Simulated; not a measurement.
# GaH₃+ (doublet): from Hartree-Fock to the top rungs at angle H3–Ga1–H4 = 160.8°, aug-cc-pVDZ

Aim: climb from Hartree-Fock through coupled cluster and multireference methods for GaH₃+ (doublet) at one geometry and basis, and see what each rung misses.

Computed with an electronic-structure code, Gaussian basis. Level: aug-cc-pVDZ, core rule «outside noble gas», up to 14 orbitals frozen.

The runs, in order: UHF; CCSD(T) on ROHF; CCSD(T) on UHF; BCCD(T) on ROHF; CISD; CCSDT(Q) on ROHF; CCSDT(Q) on UHF; CASSCF and MRCISD+Q, 3 electrons in 3 orbitals; CASSCF and NEVPT2, 3 electrons in 3 orbitals; CASSCF and MRCISD+Q, 5 electrons in 7 orbitals; CASSCF and NEVPT2, 5 electrons in 7 orbitals; Full CI.

21 further runs of the same task are left out: 7 for a known fault of the program, 10 that didn't finish, 4 set aside as unsound or not needed.

## Step 1: The geometry

The geometry derives from a PBE0/def2-TZVP stationary point (not a proven minimum). One angle is set to the value named; bond lengths are kept. No spin-orbit coupling is included. The filled d shell of Ga may be among the frozen orbitals whatever the setting's name suggests; the logs give the count.

4 atoms, charge 1, spin multiplicity 2.

Atoms are counted from 1 here; the program's logs count them from 0.

Bond lengths: Ga1–H3 1.532 Å, Ga1–H4 1.532 Å. Angles: H3–Ga1–H4 160.8°.

In the tables R marks a restricted open-shell determinant and U an unrestricted one; 'pair' is the active space of 3 electrons in 3 orbitals; 'valence' is the active space of 5 electrons in 7 orbitals; energies count from the table's Hartree-Fock row.

## Step 2: UHF

in.yaml

```yaml
crystal:
  periodic: [false, false, false]
  atoms:
    - {symbol: Ga, position_ang: [0.000000, 0.021637, 0.000000]}
    - {symbol: H, position_ang: [0.000000, -2.050954, 0.000000]}
    - {symbol: H, position_ang: [0.000000, 0.277134, -1.510589]}
    - {symbol: H, position_ang: [0.000000, 0.277134, 1.510589]}
basis:
  gaussian: {orbitals: aug-cc-pVDZ}
total_charge: 1
magnetization: {spin_polarized: true, initial_magnetization: 1}
hamiltonian: {xc: hf}
output: {orbitals: {seedname: orbitals}}
```

Command:

```bash
$ dft run in.yaml --threads 1 --pin off --events-out ev --progress --plain --max-ram 2393MiB
```

What it wrote:

```text
Functional definition: HF
  name "HF"
  cite "Fock, Z. Phys. 61, 126 (1930) doi:10.1007/BF01340294"
  parent pbe
  exchange = exact_x
  correlation = 0
659 factors; integrals over basis functions are off by at most 5.6e-4 eV
mean field evaluation 1: about -52369.7316 eV, gradient 7.3e0 eV
mean field evaluation 2: about -52369.7321 eV, gradient 7.3e0 eV
mean field evaluation 4: about -52370.6545 eV, gradient 6.7e-1 eV
mean field evaluation 8: about -52370.6650 eV, gradient 2.3e-3 eV
mean field -52370.66499499 eV, -1924.5864404541 hartree, gradient 1.2e-5 eV, S^2 0.753029; 0 other end points of the search recorded, 0 dependent functions left out
reference -52370.66499499 eV, -1924.5864404541 hartree; 17, 16 occupied and 46, 47 virtual orbitals, 659 factors
Total energy: -52370.66499499 eV, -1924.5864404541 hartree
```

It took 2.6 s on 1 thread of Intel Xeon at 2.50GHz, shared host.

From the report: ⟨S²⟩ of the determinant 0.753 (pure doublet: 0.75).

## Step 3: CCSD(T) on ROHF

in.yaml: that of step 2 with these lines changed.

```diff
@@ -10,4 +10,3 @@
 total_charge: 1
-magnetization: {spin_polarized: true, initial_magnetization: 1}
-hamiltonian: {xc: hf}
-output: {orbitals: {seedname: orbitals}}
+magnetization: {spin_polarized: false, initial_magnetization: 1}
+correlation: {method: ccsd_t, electrons: outside_noble_gas}
```

Same command.

What it wrote (excerpt; [...] marks lines left out):

```text
Functional definition: HF
  name "HF"
  cite "Fock, Z. Phys. 61, 126 (1930) doi:10.1007/BF01340294"
  parent pbe
[...]
659 factors; integrals over basis functions are off by at most 5.6e-4 eV
[...]
mean field -52370.64844282 eV, -1924.5858321733 hartree, gradient 5.6e-7 eV, S^2 0.750000; 0 other end points of the search recorded, 0 dependent functions left out
14 core orbitals not correlated: weight in the atoms' cores, before any rotation towards them, 0.997 or more for the frozen orbitals, at most 0.001 for the correlated occupied ones
reference -52370.64844282 eV, -1924.5858321733 hartree; 3, 2 occupied and 46, 47 virtual orbitals, 659 factors
second order -1.44915659 eV of doubles, -0.00852465 eV of singles
cycle   1  -1.79255808 eV  change   -3.3e-1 eV  update   4.8e-2
[...]
cycle  11  -1.95566712 eV  change   -1.4e-6 eV  update   2.2e-6
perturbative correction -0.02405480 eV, -0.0008839975 hartree
Total energy: -52372.62816474 eV, -1924.6585856118 hartree
```

It took 6.5 s on 1 thread of Intel Xeon at 2.50GHz, shared host.

From the report: correlation -1.9797 eV; T1 0.019; largest double amplitude 0.05.

## Step 4: CCSD(T) on UHF

in.yaml: that of step 3 with these lines changed.

```diff
@@ -10,3 +10,3 @@
 total_charge: 1
-magnetization: {spin_polarized: false, initial_magnetization: 1}
+magnetization: {spin_polarized: true, initial_magnetization: 1}
 correlation: {method: ccsd_t, electrons: outside_noble_gas}
```

The command is unchanged.

What it wrote (excerpt; [...] marks lines left out):

```text
Functional definition: HF
  name "HF"
  cite "Fock, Z. Phys. 61, 126 (1930) doi:10.1007/BF01340294"
  parent pbe
[...]
659 factors; integrals over basis functions are off by at most 5.6e-4 eV
[...]
mean field -52370.66499499 eV, -1924.5864404541 hartree, gradient 1.9e-6 eV, S^2 0.753029; 0 other end points of the search recorded, 0 dependent functions left out
14 core orbitals not correlated: weight in the atoms' cores, before any rotation towards them, 0.997 or more for the frozen orbitals, at most 0.001 for the correlated occupied ones
reference -52370.66499499 eV, -1924.5864404541 hartree; 3, 2 occupied and 46, 47 virtual orbitals, 659 factors
second order -1.44700264 eV of doubles, -0.00000000 eV of singles
cycle   1  -1.78026508 eV  change   -3.3e-1 eV  update   4.7e-2
[...]
cycle  11  -1.93995526 eV  change   -1.4e-6 eV  update   2.1e-6
perturbative correction -0.02387020 eV, -0.0008772135 hartree
Total energy: -52372.62882045 eV, -1924.6586097086 hartree
```

Wall time 4.8 s (1 thread of Intel Xeon at 2.50GHz, shared host).

From the report: ⟨S²⟩ of the determinant 0.753 (pure doublet: 0.75); correlation -1.9638 eV; T1 0.014; largest double amplitude 0.05.

## Step 5: BCCD(T) on ROHF

in.yaml: that of step 4 with these lines changed.

```diff
@@ -10,3 +10,3 @@
 total_charge: 1
-magnetization: {spin_polarized: true, initial_magnetization: 1}
-correlation: {method: ccsd_t, electrons: outside_noble_gas}
+magnetization: {spin_polarized: false, initial_magnetization: 1}
+correlation: {method: bccd_t, electrons: outside_noble_gas}
```

The command is unchanged.

What it wrote (excerpt; [...] marks lines left out):

```text
Functional definition: HF
  name "HF"
  cite "Fock, Z. Phys. 61, 126 (1930) doi:10.1007/BF01340294"
  parent pbe
[...]
659 factors; integrals over basis functions are off by at most 5.6e-4 eV
[...]
mean field -52370.64844282 eV, -1924.5858321733 hartree, gradient 5.6e-7 eV, S^2 0.750000; 0 other end points of the search recorded, 0 dependent functions left out
14 core orbitals not correlated: weight in the atoms' cores, before any rotation towards them, 0.997 or more for the frozen orbitals, at most 0.001 for the correlated occupied ones
reference -52370.64844282 eV, -1924.5858321733 hartree; 3, 2 occupied and 46, 47 virtual orbitals, 659 factors
second order -1.44915659 eV of doubles, -0.00852465 eV of singles
cycle   1  -1.79877338 eV  change   -3.4e-1 eV  update   4.8e-2
[...]
cycle  11  -1.95577922 eV  change   -2.0e-6 eV  update   2.2e-6
perturbative correction -0.02445114 eV, -0.0008985628 hartree
Total energy: -52372.62867319 eV, -1924.6586042969 hartree
```

Wall time 7 s (1 thread of Intel Xeon at 2.50GHz, shared host).

From the report: correlation -1.9802 eV; largest double amplitude 0.05.

## Step 6: CISD

in.yaml: that of step 5 with these lines changed.

```diff
@@ -11,2 +11,2 @@
 magnetization: {spin_polarized: false, initial_magnetization: 1}
-correlation: {method: bccd_t, electrons: outside_noble_gas}
+correlation: {active_space: {ras: {orbitals: [2, 1, 46], electrons: 5, max_holes: 2, max_particles: 2}, fixed_orbitals: true}}
```

The command is unchanged.

What it wrote:

```text
Functional definition: HF
  name "HF"
  cite "Fock, Z. Phys. 61, 126 (1930) doi:10.1007/BF01340294"
  parent pbe
  exchange = exact_x
  correlation = 0
659 factors; integrals over basis functions are off by at most 5.6e-4 eV
mean field evaluation 1: about -52369.6679 eV, gradient 8.6e0 eV
mean field evaluation 2: about -52369.6684 eV, gradient 8.6e0 eV
mean field evaluation 4: about -52370.6463 eV, gradient 6.9e-1 eV
mean field evaluation 8: about -52370.6484 eV, gradient 1.6e-4 eV
mean field -52370.64844282 eV, -1924.5858321733 hartree, gradient 5.6e-7 eV, S^2 0.750000; 0 other end points of the search recorded, 0 dependent functions left out
reference -52370.64844282 eV, -1924.5858321733 hartree; 17, 16 occupied and 46, 47 virtual orbitals, 659 factors
state -52372.56635311 eV, -1924.6563140763 hartree
Total energy: -52372.56635311 eV, -1924.6563140763 hartree
```

Wall time 4.2 s (1 thread of Intel Xeon at 2.50GHz, shared host).

From the report: 6,976 determinants.

## Step 7: CCSDT(Q) on ROHF

in.yaml: that of step 6 with these lines changed.

```diff
@@ -11,2 +11,2 @@
 magnetization: {spin_polarized: false, initial_magnetization: 1}
-correlation: {active_space: {ras: {orbitals: [2, 1, 46], electrons: 5, max_holes: 2, max_particles: 2}, fixed_orbitals: true}}
+correlation: {method: ccsdt_q, electrons: outside_noble_gas}
```

The command is unchanged.

What it wrote (excerpt; [...] marks lines left out):

```text
Functional definition: HF
  name "HF"
  cite "Fock, Z. Phys. 61, 126 (1930) doi:10.1007/BF01340294"
  parent pbe
[...]
1116 factors; integrals over basis functions are off by at most 2.5e-7 eV
[...]
mean field -52370.64852456 eV, -1924.5858351771 hartree, gradient 5.7e-7 eV, S^2 0.750000; 0 other end points of the search recorded, 0 dependent functions left out
14 core orbitals not correlated: weight in the atoms' cores, before any rotation towards them, 0.997 or more for the frozen orbitals, at most 0.001 for the correlated occupied ones
reference -52370.64852456 eV, -1924.5858351771 hartree; 3, 2 occupied and 46, 47 virtual orbitals, 1116 factors
second order -1.44916671 eV of doubles, -0.00852465 eV of singles
cycle   1  -1.79256259 eV  change   -3.3e-1 eV  update   4.9e-2
[...]
cycle  14  -1.98961571 eV  change    5.2e-7 eV  update   3.3e-7
perturbative correction -0.00055968 eV, -0.0000205679 hartree
Total energy: -52372.63869996 eV, -1924.6589727740 hartree
```

Wall time 38 s (1 thread of Intel Xeon at 2.50GHz, shared host); peak memory 0.36 GiB.

From the report: correlation -1.9902 eV; T1 0.020; largest double amplitude 0.06.

## Step 8: CCSDT(Q) on UHF

in.yaml: that of step 7 with these lines changed.

```diff
@@ -10,3 +10,3 @@
 total_charge: 1
-magnetization: {spin_polarized: false, initial_magnetization: 1}
+magnetization: {spin_polarized: true, initial_magnetization: 1}
 correlation: {method: ccsdt_q, electrons: outside_noble_gas}
```

The command is unchanged.

What it wrote (excerpt; [...] marks lines left out):

```text
Functional definition: HF
  name "HF"
  cite "Fock, Z. Phys. 61, 126 (1930) doi:10.1007/BF01340294"
  parent pbe
[...]
1116 factors; integrals over basis functions are off by at most 2.5e-7 eV
[...]
mean field -52370.66507670 eV, -1924.5864434568 hartree, gradient 1.6e-6 eV, S^2 0.753029; 0 other end points of the search recorded, 0 dependent functions left out
14 core orbitals not correlated: weight in the atoms' cores, before any rotation towards them, 0.997 or more for the frozen orbitals, at most 0.001 for the correlated occupied ones
reference -52370.66507670 eV, -1924.5864434568 hartree; 3, 2 occupied and 46, 47 virtual orbitals, 1116 factors
second order -1.44701277 eV of doubles, -0.00000000 eV of singles
cycle   1  -1.78026961 eV  change   -3.3e-1 eV  update   4.9e-2
[...]
cycle  14  -1.97363429 eV  change    4.8e-7 eV  update   3.1e-7
perturbative correction -0.00055373 eV, -0.0000203492 hartree
Total energy: -52372.63926471 eV, -1924.6589935283 hartree
```

It took 36 s on 1 thread of Intel Xeon at 2.50GHz, shared host; peak memory 0.33 GiB.

From the report: ⟨S²⟩ of the determinant 0.753 (pure doublet: 0.75); correlation -1.9742 eV; T1 0.015; largest double amplitude 0.06.

## Step 9: CASSCF and MRCISD+Q, 3 electrons in 3 orbitals

in.yaml: that of step 8 with these lines changed.

```diff
@@ -10,3 +10,3 @@
 total_charge: 1
-magnetization: {spin_polarized: true, initial_magnetization: 1}
-correlation: {method: ccsdt_q, electrons: outside_noble_gas}
+magnetization: {spin_polarized: false, initial_magnetization: 1}
+correlation: {method: fic_mrcisd_q, electrons: outside_noble_gas, active_space: {window: {electrons: 3, orbitals: 3}}}
```

The command is unchanged.

What it wrote (excerpt; [...] marks lines left out):

```text
Functional definition: HF
  name "HF"
  cite "Fock, Z. Phys. 61, 126 (1930) doi:10.1007/BF01340294"
  parent pbe
[...]
659 factors; integrals over basis functions are off by at most 5.6e-4 eV
[...]
mean field -52370.64844282 eV, -1924.5858321733 hartree, gradient 5.6e-7 eV, S^2 0.750000; 0 other end points of the search recorded, 0 dependent functions left out
reference -52370.64844282 eV, -1924.5858321733 hartree; 17, 16 occupied and 46, 47 virtual orbitals, 659 factors
state -52371.07530139 eV, -1924.6015189362 hartree
contracted CI cycle   1: correlation 0.00000000 eV, 0.0000000000 hartree, residual 8.78e0 eV
contracted CI cycle   2: correlation -1.43750578 eV, -0.0528273630 hartree, residual 1.82e0 eV
contracted CI cycle   3: correlation -1.50702559 eV, -0.0553821689 hartree, residual 6.69e-1 eV
contracted CI cycle   4: correlation -1.51760012 eV, -0.0557707757 hartree, residual 2.72e-1 eV
contracted CI cycle   5: correlation -1.51957483 eV, -0.0558433450 hartree, residual 1.04e-1 eV
contracted CI cycle   6: correlation -1.51985961 eV, -0.0558538104 hartree, residual 4.87e-2 eV
contracted CI cycle   7: correlation -1.51991132 eV, -0.0558557107 hartree, residual 1.92e-2 eV
contracted CI cycle   8: correlation -1.51991975 eV, -0.0558560205 hartree, residual 7.70e-3 eV
contracted CI cycle   9: correlation -1.51992111 eV, -0.0558560707 hartree, residual 2.74e-3 eV
contracted CI cycle  10: correlation -1.51992130 eV, -0.0558560776 hartree, residual 1.04e-3 eV
state -52371.07530139 eV, -1924.6015189362 hartree; corrected -52372.65875781 eV, -1924.6597098865 hartree
Total energy: -52372.65875781 eV, -1924.6597098865 hartree
```

It took 11 s on 1 thread of Intel Xeon at 2.50GHz, shared host.

From the report: 9 determinants; active occupations 1.97, 1.00, 0.03.

(Continued in part 2 of 2.)
